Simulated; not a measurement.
**C₄H₇BrSi: a spread of methods and bases**

Aim: run C₄H₇BrSi under a spread of inputs, and see what each costs and gives.

The runs use an electronic-structure code, Gaussian basis; the settings change from run to run.

## (1) The molecule

The structure was relaxed beforehand with PBE0-D4 in a triple-zeta def2 set.

13 atoms, charge 0, spin multiplicity 1.

Atoms are counted from 1 here; the program's logs count them from 0.

Bond lengths: C1–C2 1.329 Å, C1–H7 1.086 Å, C1–H8 1.086 Å, C2–Si3 1.854 Å, C2–H9 1.091 Å, Si3–Br4 2.232 Å, Si3–C5 1.851 Å, Si3–H10 1.485 Å, C5–C6 1.330 Å, C5–H11 1.088 Å, C6–H12 1.086 Å, C6–H13 1.087 Å. Angles: C2–C1–H7 121.5°, C2–C1–H8 121.9°, H7–C1–H8 116.6°, C1–C2–Si3 125.7°, C1–C2–H9 118.3°, Si3–C2–H9 116.0°, C2–Si3–Br4 108.7°, C2–Si3–C5 112.0°, C2–Si3–H10 111.3°, Br4–Si3–C5 109.2°, Br4–Si3–H10 107.4°, C5–Si3–H10 108.1°, Si3–C5–C6 121.9°, Si3–C5–H11 119.1°, C6–C5–H11 119.0°, C5–C6–H12 122.2°, C5–C6–H13 121.7°, H12–C6–H13 116.1°.

## (2) RPA/def2-SVPD

This run has charge +1, multiplicity 2, high accuracy.

File in.yaml:

```yaml
crystal:
  periodic: [false, false, false]
  atoms:
    - {symbol: C, position_ang: [1.022061, -2.449071, -0.096217]}
    - {symbol: C, position_ang: [0.728832, -1.299978, 0.503258]}
    - {symbol: Si, position_ang: [0.516455, 0.337040, -0.341187]}
    - {symbol: Br, position_ang: [0.880411, 0.066072, -2.526894]}
    - {symbol: C, position_ang: [-1.179873, 1.032359, -0.087064]}
    - {symbol: C, position_ang: [-1.375945, 2.219060, 0.481480]}
    - {symbol: H, position_ang: [1.173131, -2.507203, -1.169974]}
    - {symbol: H, position_ang: [1.124431, -3.376602, 0.459667]}
    - {symbol: H, position_ang: [0.587599, -1.301664, 1.584616]}
    - {symbol: H, position_ang: [1.502125, 1.330974, 0.154043]}
    - {symbol: H, position_ang: [-2.043652, 0.447961, -0.398522]}
    - {symbol: H, position_ang: [-2.369976, 2.624769, 0.647985]}
    - {symbol: H, position_ang: [-0.545401, 2.841381, 0.803611]}
basis:
  gaussian: {orbitals: def2-SVPD}
total_charge: 1
magnetization: {spin_polarized: true, initial_magnetization: 1}
hamiltonian: {xc: {name: HF}}
correlation: {method: rpa}
accuracy: high
```

The run is started by

```console
> dft run in.yaml --threads 2 --pin off --events-out ev --progress --plain --max-ram 20480MiB --backend cpu
```

The log of the run:

```text
Functional definition: HF
  name "HF"
  cite "Fock, Z. Phys. 61, 126 (1930) doi:10.1007/BF01340294"
  parent pbe
  exchange = exact_x
  correlation = 0
3944 factors; integrals over basis functions are off by at most 5.8e-9 eV
mean field evaluation 1: about -82065.6079 eV, gradient 2.7e1 eV
mean field evaluation 2: about -82065.7148 eV, gradient 2.7e1 eV
mean field evaluation 4: about -82070.2250 eV, gradient 3.4e0 eV
mean field evaluation 8: about -82070.4940 eV, gradient 1.3e0 eV
mean field evaluation 16: about -82070.8951 eV, gradient 3.9e-2 eV
mean field evaluation 32: about -82070.8549 eV, gradient 1.6e-1 eV
mean field evaluation 64: about -82069.4324 eV, gradient 7.2e0 eV
mean field evaluation 96: about -82071.5602 eV, gradient 1.4e-8 eV
mean field evaluation 128: about -82064.9384 eV, gradient 2.5e1 eV
mean field evaluation 160: about -82070.7431 eV, gradient 3.4e0 eV
mean field -82071.56020425 eV, -3016.0742074046 hartree, gradient 1.6e-8 eV, S^2 0.755347; 17 other end points of the search recorded, 0 dependent functions left out
18 core orbitals not correlated: weight in the atoms' cores, before any rotation towards them, 1.000 or more for the frozen orbitals, at most 0.000 for the correlated occupied ones
reference -82071.56020425 eV, -3016.0742074046 hartree; 22, 21 occupied and 161, 162 virtual orbitals, 3944 factors
Total energy: -82098.02462566 eV, -3017.0467569534 hartree
```

Wall time 3.2 min (2 threads of AMD EPYC 7R13, shared host); peak memory 1.6 GiB.

⟨S²⟩ 0.755.

## (3) revPBE/cc-pVDZ

This run has charge -1, multiplicity 2, restricted open-shell orbitals, a grid of angular degree 23, D4 dispersion, high accuracy, the search for lower states set to full.

in.yaml, as its differences from that of step 2:

```diff
@@ -17,7 +17,8 @@
 basis:
-  gaussian: {orbitals: def2-SVPD}
-total_charge: 1
-magnetization: {spin_polarized: true, initial_magnetization: 1}
-hamiltonian: {xc: {name: HF}}
-correlation: {method: rpa}
+  gaussian: {orbitals: cc-pVDZ, final_grid: {core_spheres: 8, valence_spheres: 7, degree: 23}}
+total_charge: -1
+magnetization: {spin_polarized: false, initial_magnetization: 1}
+hamiltonian: {xc: {name: revPBE}, dispersion: d4}
 accuracy: high
+scf: {lower_state_search: full}
+output: {forces: true}
```

The command is unchanged.

The log of the run, cut to the lines that bear on the results:

```text
Functional definition: revPBE
  name "revPBE"
  cite "Zhang & Yang, Phys. Rev. Lett. 80, 890 (1998) doi:10.1103/PhysRevLett.80.890"
  cite "Perdew, Burke & Ernzerhof, Phys. Rev. Lett. 77, 3865 (1996) doi:10.1103/PhysRevLett.77.3865"
[...]
3177 factors; integrals over basis functions are off by at most 8.1e-9 eV
[...]
mean field -82175.77861702 eV, -3019.9041634323 hartree, gradient 6.3e-8 eV, S^2 0.750000; 11 other end points of the search recorded, 0 dependent functions left out
[...]
reference -82175.77862119 eV, -3019.9041635853 hartree; 41, 40 occupied and 95, 96 virtual orbitals, 3177 factors
Total energy: -82176.86993631 eV, -3019.9442686765 hartree
Atom 0 at     1.022061    -2.449071    -0.096217 Å, force     0.451223    -2.385379    -1.095254 eV/Å
Atom 1 at     0.728832    -1.299978     0.503258 Å, force    -0.163756     2.574334     0.614803 eV/Å
[...]
Atom 3 at     0.880411     0.066072    -2.526894 Å, force     0.429652    -0.285393    -1.822732 eV/Å
Atom 4 at    -1.179873     1.032359    -0.087064 Å, force     1.349437    -2.557861    -1.563849 eV/Å
Atom 5 at    -1.375945     2.219060     0.481480 Å, force    -0.655071     2.688231     1.327088 eV/Å
Atom 6 at     1.173131    -2.507203    -1.169974 Å, force     0.107198    -0.102920    -0.583816 eV/Å
Atom 7 at     1.124431    -3.376602     0.459667 Å, force    -0.043332    -0.671308     0.276255 eV/Å
Atom 8 at     0.587599    -1.301664     1.584616 Å, force     0.055503     0.179742     0.606138 eV/Å
Atom 9 at     1.502125     1.330974     0.154043 Å, force     0.425010     0.630313     0.292574 eV/Å
Atom 10 at    -2.043652     0.447961    -0.398522 Å, force    -0.386369    -0.451521    -0.220775 eV/Å
Atom 11 at    -2.369976     2.624769     0.647985 Å, force    -0.598834     0.305615     0.196631 eV/Å
Atom 12 at    -0.545401     2.841381     0.803611 Å, force     0.441284     0.415291     0.190775 eV/Å
Dipole moment:     0.240559    -0.077460    -0.552900 e Å
```

It took 28 s on 2 threads of AMD EPYC 7R13, shared host.

Largest force 3.288 eV/Å.

## (4) r2SCAN50/pcseg-2

This run has charge +1, multiplicity 2, restricted open-shell orbitals, density fitting with cc-pVTZ-jkfit.

in.yaml, as its differences from that of step 3:

```diff
@@ -17,8 +17,5 @@
 basis:
-  gaussian: {orbitals: cc-pVDZ, final_grid: {core_spheres: 8, valence_spheres: 7, degree: 23}}
-total_charge: -1
+  gaussian: {orbitals: pcseg-2, fitting: {mean_field: cc-pVTZ-jkfit}}
+total_charge: 1
 magnetization: {spin_polarized: false, initial_magnetization: 1}
-hamiltonian: {xc: {name: revPBE}, dispersion: d4}
-accuracy: high
-scf: {lower_state_search: full}
-output: {forces: true}
+hamiltonian: {xc: {name: r2SCAN50}}
```

The run is started by

```console
> dft run in.yaml --threads 2 --pin off --events-out ev --progress --plain --max-ram 20480MiB --backend cuda --devices 0, --max-vram 18GiB
```

The log of the run, cut to the lines that bear on the results:

```text
Functional definition: r2SCAN50
  name "r2SCAN50"
  cite "Bursch, Neugebauer, Ehlert & Grimme, J. Chem. Phys. 156, 134105 (2022) doi:10.1063/5.0086040"
  cite "Furness, Kaplan, Ning, Perdew & Sun, J. Phys. Chem. Lett. 11, 8208 (2020) doi:10.1021/acs.jpclett.0c02405"
  cite "Furness, Kaplan, Ning, Perdew & Sun, J. Phys. Chem. Lett. 11, 9248 (2020) doi:10.1021/acs.jpclett.0c03077"
  parent r2scan
[...]
854 factors; integrals over basis functions are off by at most 8.2e-1 eV
[...]
mean field -82174.08725179 eV, -3019.8420069063 hartree, gradient 3.8e-6 eV, S^2 0.750000; 14 other end points of the search recorded, 0 dependent functions left out
reference -82174.08726358 eV, -3019.8420073398 hartree; 40, 39 occupied and 255, 256 virtual orbitals, 854 factors
Total energy: -82174.08726358 eV, -3019.8420073398 hartree
```

It took 15 s on 1 × H100 (card shared with other runs) with 2 threads of AMD EPYC 7R13, shared host; peak host memory 0.94 GiB.

## (5) B2GP-PLYP/def2-SVPD

Set apart from the defaults: multiplicity 3, atoms shaken by 0.08 Å.

File in.yaml:

```yaml
crystal:
  periodic: [false, false, false]
  atoms:
    - {symbol: C, position_ang: [0.954930, -2.403048, -0.241701]}
    - {symbol: C, position_ang: [0.625995, -1.391589, 0.531198]}
    - {symbol: Si, position_ang: [0.490135, 0.394714, -0.390186]}
    - {symbol: Br, position_ang: [0.795341, -0.014710, -2.598758]}
    - {symbol: C, position_ang: [-1.197150, 0.922654, -0.079844]}
    - {symbol: C, position_ang: [-1.326524, 2.336232, 0.405001]}
    - {symbol: H, position_ang: [1.130460, -2.437405, -1.017751]}
    - {symbol: H, position_ang: [1.057474, -3.458223, 0.503019]}
    - {symbol: H, position_ang: [0.616506, -1.295972, 1.650601]}
    - {symbol: H, position_ang: [1.516641, 1.331652, 0.162141]}
    - {symbol: H, position_ang: [-2.089923, 0.506090, -0.451770]}
    - {symbol: H, position_ang: [-2.248410, 2.580309, 0.575013]}
    - {symbol: H, position_ang: [-0.492667, 2.807226, 0.780455]}
basis:
  gaussian: {orbitals: def2-SVPD}
magnetization: {spin_polarized: true, initial_magnetization: 2}
hamiltonian: {xc: {name: B2GP-PLYP}}
```

The run is started by

```console
> dft run in.yaml --threads 2 --pin off --events-out ev --progress --plain --max-ram 20480MiB --backend cpu
```

The log of the run, cut to the lines that bear on the results:

```text
Functional definition: B2GP-PLYP
  name "B2GP-PLYP"
  cite "Karton, Tarnopolsky, Lamère, Schatz & Martin, J. Phys. Chem. A 112, 12868 (2008) doi:10.1021/jp801805p"
  cite "Becke, Phys. Rev. A 38, 3098 (1988) doi:10.1103/PhysRevA.38.3098"
  cite "Lee, Yang & Parr, Phys. Rev. B 37, 785 (1988) doi:10.1103/PhysRevB.37.785"
[...]
1986 factors; integrals over basis functions are off by at most 1.1e-3 eV
[...]
mean field -82129.97909703 eV, -3018.2210621167 hartree, gradient 2.7e-6 eV, S^2 2.010134; 2 other end points of the search recorded, 0 dependent functions left out
18 core orbitals not correlated: weight in the atoms' cores, before any rotation towards them, 1.000 or more for the frozen orbitals, at most 0.000 for the correlated occupied ones
reference -82129.97925282 eV, -3018.2210678418 hartree; 23, 21 occupied and 160, 162 virtual orbitals, 1986 factors
second order -26.57748218 eV of doubles, -0.00000000 eV of singles
Total energy: -82139.54714641 eV, -3018.5726814456 hartree
```

Wall time 29 s (2 threads of AMD EPYC 7R13, shared host); peak memory 1.2 GiB.

⟨S²⟩ 2.010.

## (6) CAM-B3LYP/pcseg-2

Options: D4 dispersion, the search for lower states set to light.

File in.yaml:

```yaml
crystal:
  periodic: [false, false, false]
  atoms:
    - {symbol: C, position_ang: [1.022061, -2.449071, -0.096217]}
    - {symbol: C, position_ang: [0.728832, -1.299978, 0.503258]}
    - {symbol: Si, position_ang: [0.516455, 0.337040, -0.341187]}
    - {symbol: Br, position_ang: [0.880411, 0.066072, -2.526894]}
    - {symbol: C, position_ang: [-1.179873, 1.032359, -0.087064]}
    - {symbol: C, position_ang: [-1.375945, 2.219060, 0.481480]}
    - {symbol: H, position_ang: [1.173131, -2.507203, -1.169974]}
    - {symbol: H, position_ang: [1.124431, -3.376602, 0.459667]}
    - {symbol: H, position_ang: [0.587599, -1.301664, 1.584616]}
    - {symbol: H, position_ang: [1.502125, 1.330974, 0.154043]}
    - {symbol: H, position_ang: [-2.043652, 0.447961, -0.398522]}
    - {symbol: H, position_ang: [-2.369976, 2.624769, 0.647985]}
    - {symbol: H, position_ang: [-0.545401, 2.841381, 0.803611]}
basis:
  gaussian: {orbitals: pcseg-2}
hamiltonian: {xc: {name: CAM-B3LYP}, dispersion: d4}
scf: {lower_state_search: light}
```

The run is started by

```console
> dft run in.yaml --threads 2 --pin off --events-out ev --progress --plain --max-ram 20480MiB --backend cuda --devices 0, --max-vram 18GiB
```

The log of the run, cut to the lines that bear on the results:

```text
Functional definition: CAM-B3LYP
  name "CAM-B3LYP"
  cite "Yanai, Tew & Handy, Chem. Phys. Lett. 393, 51 (2004) doi:10.1016/j.cplett.2004.06.011"
  cite "Iikura, Tsuneda, Yanai & Hirao, J. Chem. Phys. 115, 3540 (2001) doi:10.1063/1.1383587"
  cite "Becke, Phys. Rev. A 38, 3098 (1988) doi:10.1103/PhysRevA.38.3098"
  cite "Lee, Yang & Parr, Phys. Rev. B 37, 785 (1988) doi:10.1103/PhysRevB.37.785"
  cite "Vosko, Wilk & Nusair, Can. J. Phys. 58, 1200 (1980) doi:10.1139/p80-159"
[...]
  # Exact exchange under (alpha + beta erf(omega r))/r, Becke's under what is left of 1/r.
[...]
1673 factors; their error is unknown
414 factors; integrals over basis functions are off by at most 1.8e-5 eV
[...]
mean field -82190.84709668 eV, -3020.4579198459 hartree, gradient 3.0e-5 eV, S^2 0.000000; 0 other end points of the search recorded, 0 dependent functions left out
reference -82190.84725977 eV, -3020.4579258394 hartree; 40, 40 occupied and 255, 255 virtual orbitals, 1673 factors
Total energy: -82191.15752828 eV, -3020.4693279968 hartree
```

Run time: 2.1 s. Hardware: 1 × H100 (card shared with other runs) with 2 threads of AMD EPYC 7R13, shared host; peak host memory 0.86 GiB.

(Part 1 of 2 ends here.)
